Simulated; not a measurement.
What does this script print? It uses the DFT code, driven from Python.

`defect_nawo3.py`:
```python
from dataclasses import dataclass

import dft as az
import numpy as np


@dataclass(frozen=True)
class Settings:
    smearing_width: float = 0.15
    xc: str = "LDA"
    kmesh: tuple[int, ...] = (2, 2, 3)


cfg = Settings()


def main() -> None:
    lattice = az.Lattice.of(
        [3.86, 0.0, 0.0],
        [0.0, 3.86, 0.0],
        [0.0, 0.0, 3.86],
    )
    sites = [
        ("Na", [0.0, 0.0, 0.0]),
        ("W", [0.5, 0.5, 0.5]),
        ("O", [0.5, 0.5, 0.0]),
        ("O", [0.0, 0.5, 0.5]),
        ("O", [0.5, 0.0, 0.5]),
    ]
    cell = az.Crystal(lattice=lattice)
    for symbol, position in sites:
        cell = cell.atom(symbol, position)
    host = cell.supercell(2, 2, 1)
    defective = host.interstitial("H", at=[0.0, 0.0, 0.5])

    def settled(structure):
        return (
            structure.calculation()
            .basis(21 * az.Ha)
            .occupations(az.OccupationsMethod.FERMI_DIRAC, width=cfg.smearing_width)
            .functional(cfg.xc)
            .kpoints(*cfg.kmesh)
            .band_table()
        )


    perfect = settled(host).run().report
    model = settled(defective).forces()
    result = model.run()
    data = result.report

    n_host, n_defect = len(perfect["lattice"]["sites"]), len(data["lattice"]["sites"])
    print(f"perfect cell: {n_host} atoms, F = {perfect['free_energy_ev']:.4f} eV")
    print(f"defect cell:  {n_defect} atoms, F = {data['free_energy_ev']:.4f} eV")
    print(f"difference {data['free_energy_ev'] - perfect['free_energy_ev']:.4f} eV (no chemical potentials)")


    for site in result.lattice.sites:
        print(f"{site.symbol:2s}", " ".join(f"{v:8.4f}" for v in site.position_ang))


if __name__ == "__main__":
    main()
```

Running `python defect_nawo3.py` prints:
```text
perfect cell: 20 atoms, F = -53062.7278 eV
defect cell:  21 atoms, F = -53075.1875 eV
difference -12.4597 eV (no chemical potentials)
Na   0.0000   0.0000   0.0000
W    1.9300   1.9300   1.9300
O    1.9300   1.9300   0.0000
O    0.0000   1.9300   1.9300
O    1.9300   0.0000   1.9300
Na   0.0000   3.8600   0.0000
W    1.9300   5.7900   1.9300
O    1.9300   5.7900   0.0000
O    0.0000   5.7900   1.9300
O    1.9300   3.8600   1.9300
Na   3.8600   0.0000   0.0000
W    5.7900   1.9300   1.9300
O    5.7900   1.9300   0.0000
O    3.8600   1.9300   1.9300
O    5.7900   0.0000   1.9300
Na   3.8600   3.8600   0.0000
W    5.7900   5.7900   1.9300
O    5.7900   5.7900   0.0000
O    3.8600   5.7900   1.9300
O    5.7900   3.8600   1.9300
H    0.0000   0.0000   1.9300
```

What to keep in mind:
- Total energies depend on the potentials; only differences at equal settings carry meaning. A total without «per atom» is that of the whole cell that was run.
- The cell holds an odd number of electrons and is run without spin, so a magnetic state may lie lower.
- The mesh is modest for a metal, so energies can be off by several to tens of meV an atom and pressures by half a GPa or more; differences at equal mesh fare better.
- A Fermi-Dirac width this large means warm electrons, whose thermal share enters the free energy.
- The atoms stand at ideal sites; relaxing them can change energy and levels by an eV or more.
- The difference holds no chemical potentials.
- Errors of mesh and smearing per atom add up over the supercell, so the energy can be off by tenths of an eV.
- Spin-orbit coupling, which matters for elements this heavy, is left out.
- The structure is a deposited one; some such entries were measured under pressure or heat, so a shift against it needn't be the functional's error alone.
- The supercell is small, so the defect meets its images and the energies aren't those of an isolated defect; a partly filled defect level may also lower its energy by spin or distortion. For a charged cell the difference holds no correction, alignment or term for the electrons' reservoir.
- Run time: 31 s on 1 thread of Arm Neoverse V2 (shared host), peak memory 0.69 GiB.
